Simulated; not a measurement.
# CH6BFGeS: one molecule under many settings

Aim: run CH6BFGeS under a spread of inputs, and see what each costs and gives.

Computed with an electronic-structure code, Gaussian basis. Level: the settings change from run to run.

### 1 The relaxed structure

The structure was relaxed beforehand with PBE0-D4 in a triple-zeta def2 set.

11 atoms, charge 0, spin multiplicity 1.

Atoms are counted from 1 here; the program's logs count them from 0.

Bond lengths: C1–S2 1.807 Å, C1–H6 1.089 Å, C1–H7 1.090 Å, C1–H8 1.089 Å, S2–Ge3 2.373 Å, S2–B4 2.014 Å, Ge3–B4 2.095 Å, Ge3–H9 1.543 Å, Ge3–H10 1.542 Å, B4–F5 1.351 Å, B4–H11 1.199 Å. Angles: S2–C1–H6 110.4°, S2–C1–H7 108.1°, S2–C1–H8 108.9°, H6–C1–H7 109.4°, H6–C1–H8 109.9°, H7–C1–H8 110.1°, C1–S2–Ge3 101.9°, C1–S2–B4 101.0°, Ge3–S2–B4 56.3°, S2–Ge3–B4 53.1°, S2–Ge3–H9 101.6°, S2–Ge3–H10 102.0°, B4–Ge3–H9 123.8°, B4–Ge3–H10 124.9°, H9–Ge3–H10 107.8°, S2–B4–Ge3 70.5°, S2–B4–F5 113.1°, S2–B4–H11 109.2° and more.

As a file:

```xyz
11

C    -1.00871    0.83996    1.01738
S     0.38877    1.08463   -0.10130
Ge    1.37022   -1.07556   -0.13485
B    -0.00329   -0.29814   -1.51216
F     0.45280    0.04785   -2.73607
H    -1.41193   -0.16553    0.90713
H    -1.77805    1.56878    0.76340
H    -0.67170    0.99401    2.04139
H     0.97908   -1.61612    1.25629
H     2.87545   -0.74392   -0.10601
H    -1.12722   -0.69297   -1.37469
```

### 2 LC-wPBE/x2c-TZVPPall

This run has a grid of angular degree 11, the search for lower states set to off.

Contents of in.yaml:

```yaml
crystal:
  periodic: [false, false, false]
  atoms:
    - {symbol: C, position_ang: [-1.008713, 0.839957, 1.017379]}
    - {symbol: S, position_ang: [0.388768, 1.084631, -0.101301]}
    - {symbol: Ge, position_ang: [1.370223, -1.075555, -0.134851]}
    - {symbol: B, position_ang: [-0.003293, -0.298138, -1.512163]}
    - {symbol: F, position_ang: [0.452797, 0.047847, -2.736071]}
    - {symbol: H, position_ang: [-1.411931, -0.165526, 0.907132]}
    - {symbol: H, position_ang: [-1.778054, 1.568782, 0.763400]}
    - {symbol: H, position_ang: [-0.671696, 0.994012, 2.041385]}
    - {symbol: H, position_ang: [0.979076, -1.616122, 1.256285]}
    - {symbol: H, position_ang: [2.875445, -0.743921, -0.106009]}
    - {symbol: H, position_ang: [-1.127224, -0.692967, -1.374686]}
basis:
  gaussian: {orbitals: x2c-TZVPPall, final_grid: {core_spheres: 5, valence_spheres: 4, degree: 11}}
hamiltonian: {xc: {name: LC-wPBE}}
scf: {lower_state_search: off}
output: {forces: true}
```

Run with:

```bash
$ dft run in.yaml --threads 4 --pin off --events-out ev --progress --plain --max-ram 10444MiB
```

The program printed (excerpt; [...] marks lines left out):

```text
Functional definition: LC-wPBE
  name "LC-wPBE"
  cite "Vydrov & Scuseria, J. Chem. Phys. 125, 234109 (2006) doi:10.1063/1.2409292"
  cite "Heyd & Scuseria, J. Chem. Phys. 120, 7274 (2004) doi:10.1063/1.1668634"
  cite "Ernzerhof & Perdew, J. Chem. Phys. 109, 3313 (1998) doi:10.1063/1.476928"
  cite "Perdew, Burke & Ernzerhof, Phys. Rev. Lett. 77, 3865 (1996) doi:10.1103/PhysRevLett.77.3865"
  parent pbe
[...]
1532 factors; their error is unknown
455 factors; integrals over basis functions are off by at most 1.9e-5 eV
[...]
mean field -72499.04841806 eV, -2664.2908877437 hartree, gradient 3.1e-6 eV, S^2 0.000000; 0 other end points of the search recorded, 0 dependent functions left out
[...]
reference -72499.04841807 eV, -2664.2908877439 hartree; 37, 37 occupied and 230, 230 virtual orbitals, 1532 factors
Total energy: -72499.04841807 eV, -2664.2908877439 hartree
Relativity: scalar
Atom 0 at    -1.008713     0.839957     1.017379 Å, force     0.176647     0.054902    -0.123434 eV/Å
Atom 1 at     0.388768     1.084631    -0.101301 Å, force    -0.126058    -0.302030     0.016934 eV/Å
Atom 2 at     1.370223    -1.075555    -0.134851 Å, force    -0.101557     0.259130     0.106483 eV/Å
Atom 3 at    -0.003293    -0.298138    -1.512163 Å, force     0.180995    -0.033847     0.522115 eV/Å
Atom 4 at     0.452797     0.047847    -2.736071 Å, force     0.023894     0.039419    -0.169882 eV/Å
Atom 5 at    -1.411931    -0.165526     0.907132 Å, force     0.050509     0.043140     0.032020 eV/Å
Atom 6 at    -1.778054     1.568782     0.763400 Å, force     0.047414    -0.073120     0.011936 eV/Å
Atom 7 at    -0.671696     0.994012     2.041385 Å, force    -0.046336    -0.024279    -0.053364 eV/Å
Atom 8 at     0.979076    -1.616122     1.256285 Å, force     0.070239     0.124797    -0.291156 eV/Å
Atom 9 at     2.875445    -0.743921    -0.106009 Å, force    -0.338273    -0.081024    -0.012053 eV/Å
Atom 10 at    -1.127224    -0.692967    -1.374686 Å, force     0.062527    -0.007088    -0.039599 eV/Å
Dipole moment:    -0.151010    -0.069969     0.629792 e Å
Checks for a lower state left out: stability, starts, cluster_reference, orbital_swaps, neighbouring_geometries, increment
```

Wall time 1.9 s (4 threads of Intel Xeon 6975P-C, shared host); peak memory 0.56 GiB.

Largest force 0.554 eV/Å, dipole 3.13 D.

### 3 r2SCAN/aug-pcseg-2

This run has unrestricted orbitals, coordinates scaled by 0.96, D3(BJ) dispersion.

Contents of in.yaml:

```yaml
crystal:
  periodic: [false, false, false]
  atoms:
    - {symbol: C, position_ang: [-0.968364, 0.806358, 0.976684]}
    - {symbol: S, position_ang: [0.373217, 1.041245, -0.097249]}
    - {symbol: Ge, position_ang: [1.315414, -1.032532, -0.129457]}
    - {symbol: B, position_ang: [-0.003161, -0.286213, -1.451677]}
    - {symbol: F, position_ang: [0.434685, 0.045933, -2.626628]}
    - {symbol: H, position_ang: [-1.355454, -0.158905, 0.870847]}
    - {symbol: H, position_ang: [-1.706931, 1.506031, 0.732864]}
    - {symbol: H, position_ang: [-0.644828, 0.954251, 1.959729]}
    - {symbol: H, position_ang: [0.939913, -1.551477, 1.206034]}
    - {symbol: H, position_ang: [2.760428, -0.714164, -0.101769]}
    - {symbol: H, position_ang: [-1.082135, -0.665248, -1.319699]}
basis:
  gaussian: {orbitals: aug-pcseg-2}
magnetization: {spin_polarized: true, initial_magnetization: 0}
hamiltonian: {xc: {name: r2SCAN}, dispersion: d3bj}
```

The command is unchanged.

The program printed (excerpt; [...] marks lines left out):

```text
Warning: the engine holds no damping parameters fitted to this dispersion correction and functional, so the run takes those fitted to r2scan beside the three-body term, which d3bj leaves out (hamiltonian.dispersion, under Limitations)
Functional definition: r2SCAN
  name "r2SCAN"
  cite "Furness, Kaplan, Ning, Perdew & Sun, J. Phys. Chem. Lett. 11, 8208 (2020) doi:10.1021/acs.jpclett.0c02405"
  cite "Furness, Kaplan, Ning, Perdew & Sun, J. Phys. Chem. Lett. 11, 9248 (2020) doi:10.1021/acs.jpclett.0c03077"
  parent r2scan
[...]
1724 factors; their error is unknown
[...]
mean field -71882.78874860 eV, -2641.6437626068 hartree, gradient 7.3e-5 eV, S^2 0.000000; 0 other end points of the search recorded, 0 dependent functions left out
reference -71882.78877801 eV, -2641.6437636877 hartree; 37, 37 occupied and 348, 348 virtual orbitals, 1724 factors
Total energy: -71882.86598791 eV, -2641.6466010992 hartree
```

Run time: 10 s. Hardware: 4 threads of Intel Xeon 6975P-C, shared host; peak memory 1 GiB.

⟨S²⟩ 0.000.

### 4 PBE-QIDH/def2-TZVPD

This run has atoms shaken by 0.03 Å.

Contents of in.yaml:

```yaml
crystal:
  periodic: [false, false, false]
  atoms:
    - {symbol: C, position_ang: [-0.964940, 0.842410, 1.015523]}
    - {symbol: S, position_ang: [0.353493, 1.111135, -0.145624]}
    - {symbol: Ge, position_ang: [1.411638, -1.055320, -0.124544]}
    - {symbol: B, position_ang: [-0.008989, -0.297050, -1.499256]}
    - {symbol: F, position_ang: [0.444064, 0.015896, -2.710809]}
    - {symbol: H, position_ang: [-1.393059, -0.169242, 0.908753]}
    - {symbol: H, position_ang: [-1.782048, 1.553278, 0.825584]}
    - {symbol: H, position_ang: [-0.661699, 1.007775, 2.038192]}
    - {symbol: H, position_ang: [0.957273, -1.638446, 1.288399]}
    - {symbol: H, position_ang: [2.863888, -0.730821, -0.096856]}
    - {symbol: H, position_ang: [-1.108145, -0.711515, -1.386254]}
basis:
  gaussian: {orbitals: def2-TZVPD}
hamiltonian: {xc: {name: PBE-QIDH}}
```

The command is unchanged.

The program printed (excerpt; [...] marks lines left out):

```text
Functional definition: PBE-QIDH
  name "PBE-QIDH"
  cite "Brémond, Sancho-García, Pérez-Jiménez & Adamo, J. Chem. Phys. 141, 031101 (2014) doi:10.1063/1.4890314"
  cite "Perdew, Burke & Ernzerhof, Phys. Rev. Lett. 77, 3865 (1996) doi:10.1103/PhysRevLett.77.3865"
[...]
1808 factors; integrals over basis functions are off by at most 1.0e-3 eV
[...]
mean field -71847.59013559 eV, -2640.3502374370 hartree, gradient 6.1e-6 eV, S^2 0.000000; 0 other end points of the search recorded, 0 dependent functions left out
17 core orbitals not correlated: weight in the atoms' cores, before any rotation towards them, 1.000 or more for the frozen orbitals, at most 0.000 for the correlated occupied ones
reference -71847.59015436 eV, -2640.3502381270 hartree; 20, 20 occupied and 231, 231 virtual orbitals, 1808 factors
second order -29.64194106 eV of doubles, -0.00000000 eV of singles
Total energy: -71857.47080138 eV, -2640.7133452077 hartree
```

It took 5.5 s on 4 threads of Intel Xeon 6975P-C, shared host; peak memory 0.97 GiB.

### 5 PBEsol/def2-TZVP

Options: D4 dispersion, the search for lower states set to light.

Contents of in.yaml:

```yaml
crystal:
  periodic: [false, false, false]
  atoms:
    - {symbol: C, position_ang: [-1.008713, 0.839957, 1.017379]}
    - {symbol: S, position_ang: [0.388768, 1.084631, -0.101301]}
    - {symbol: Ge, position_ang: [1.370223, -1.075555, -0.134851]}
    - {symbol: B, position_ang: [-0.003293, -0.298138, -1.512163]}
    - {symbol: F, position_ang: [0.452797, 0.047847, -2.736071]}
    - {symbol: H, position_ang: [-1.411931, -0.165526, 0.907132]}
    - {symbol: H, position_ang: [-1.778054, 1.568782, 0.763400]}
    - {symbol: H, position_ang: [-0.671696, 0.994012, 2.041385]}
    - {symbol: H, position_ang: [0.979076, -1.616122, 1.256285]}
    - {symbol: H, position_ang: [2.875445, -0.743921, -0.106009]}
    - {symbol: H, position_ang: [-1.127224, -0.692967, -1.374686]}
basis:
  gaussian: {orbitals: def2-TZVP}
hamiltonian: {xc: {name: PBEsol}, dispersion: d4}
scf: {lower_state_search: light}
```

Launched as before.

The program printed:

```text
Functional definition: PBEsol
  name "PBEsol"
  cite "Perdew et al., Phys. Rev. Lett. 100, 136406 (2008) doi:10.1103/PhysRevLett.100.136406"
  cite "Perdew, Burke & Ernzerhof, Phys. Rev. Lett. 77, 3865 (1996) doi:10.1103/PhysRevLett.77.3865"
  parent pbesol
  exchange = pbesol_x
  correlation = pbesol_c
1388 factors; their error is unknown
mean field evaluation 1: about -71782.5144 eV, gradient 6.8e1 eV
mean field evaluation 2: about -71762.8446 eV, gradient 1.1e2 eV
mean field evaluation 4: about -71792.1288 eV, gradient 9.9e0 eV
mean field evaluation 8: about -71792.3085 eV, gradient 2.1e-1 eV
mean field evaluation 16: about -71792.2805 eV, gradient 7.0e-4 eV
mean field -71792.28050565 eV, -2638.3176460273 hartree, gradient 1.8e-5 eV, S^2 0.000000; 0 other end points of the search recorded, 0 dependent functions left out
reference -71792.28054967 eV, -2638.3176476447 hartree; 37, 37 occupied and 177, 177 virtual orbitals, 1388 factors
Total energy: -71792.37189128 eV, -2638.3210043870 hartree
```

Wall time 1.2 s (4 threads of Intel Xeon 6975P-C, shared host); peak memory 0.3 GiB.

### 6 PBE-QIDH/aug-cc-pVDZ

Set apart from the defaults: high accuracy, the search for lower states set to full.

Changes to in.yaml since step 5:

```diff
@@ -15,4 +15,6 @@
 basis:
-  gaussian: {orbitals: def2-TZVP}
-hamiltonian: {xc: {name: PBEsol}, dispersion: d4}
-scf: {lower_state_search: light}
+  gaussian: {orbitals: aug-cc-pVDZ}
+hamiltonian: {xc: {name: PBE-QIDH}}
+accuracy: high
+scf: {lower_state_search: full}
+output: {forces: true}
```

Launched as before.

The program printed (excerpt; [...] marks lines left out):

```text
Functional definition: PBE-QIDH
  name "PBE-QIDH"
  cite "Brémond, Sancho-García, Pérez-Jiménez & Adamo, J. Chem. Phys. 141, 031101 (2014) doi:10.1063/1.4890314"
  cite "Perdew, Burke & Ernzerhof, Phys. Rev. Lett. 77, 3865 (1996) doi:10.1103/PhysRevLett.77.3865"
[...]
3716 factors; integrals over basis functions are off by at most 4.6e-9 eV
[...]
mean field -71845.15787257 eV, -2640.2608534201 hartree, gradient 9.6e-9 eV, S^2 0.000000; 0 other end points of the search recorded, 0 dependent functions left out
17 core orbitals not correlated: weight in the atoms' cores, before any rotation towards them, 1.000 or more for the frozen orbitals, at most 0.000 for the correlated occupied ones
reference -71845.15787644 eV, -2640.2608535622 hartree; 20, 20 occupied and 149, 149 virtual orbitals, 3716 factors
second order -22.42167637 eV of doubles, -0.00000000 eV of singles
[...]
Atom 1 at     0.388768     1.084631    -0.101301 Å, force     0.153110     0.232860    -0.122102 eV/Å
Atom 2 at     1.370223    -1.075555    -0.134851 Å, force     0.093324    -0.046702     0.078111 eV/Å
Atom 3 at    -0.003293    -0.298138    -1.512163 Å, force    -0.212366    -0.325734     0.753592 eV/Å
Atom 4 at     0.452797     0.047847    -2.736071 Å, force     0.298725     0.229956    -0.704354 eV/Å
Atom 5 at    -1.411931    -0.165526     0.907132 Å, force    -0.040109    -0.130180    -0.011937 eV/Å
Atom 6 at    -1.778054     1.568782     0.763400 Å, force    -0.081090     0.074606    -0.033075 eV/Å
Atom 7 at    -0.671696     0.994012     2.041385 Å, force     0.043482     0.011335     0.114914 eV/Å
Atom 8 at     0.979076    -1.616122     1.256285 Å, force     0.015960     0.025313    -0.104904 eV/Å
Atom 9 at     2.875445    -0.743921    -0.106009 Å, force    -0.110740    -0.041352    -0.019569 eV/Å
Atom 10 at    -1.127224    -0.692967    -1.374686 Å, force    -0.080800    -0.002054    -0.002317 eV/Å
Dipole moment:    -0.156745    -0.061125     0.643489 e Å
```

Wall time 23 s (4 threads of Intel Xeon 6975P-C, shared host); peak memory 1.3 GiB.

Largest force 0.848 eV/Å, dipole 3.19 D.

(Part 1 of 2 ends here.)
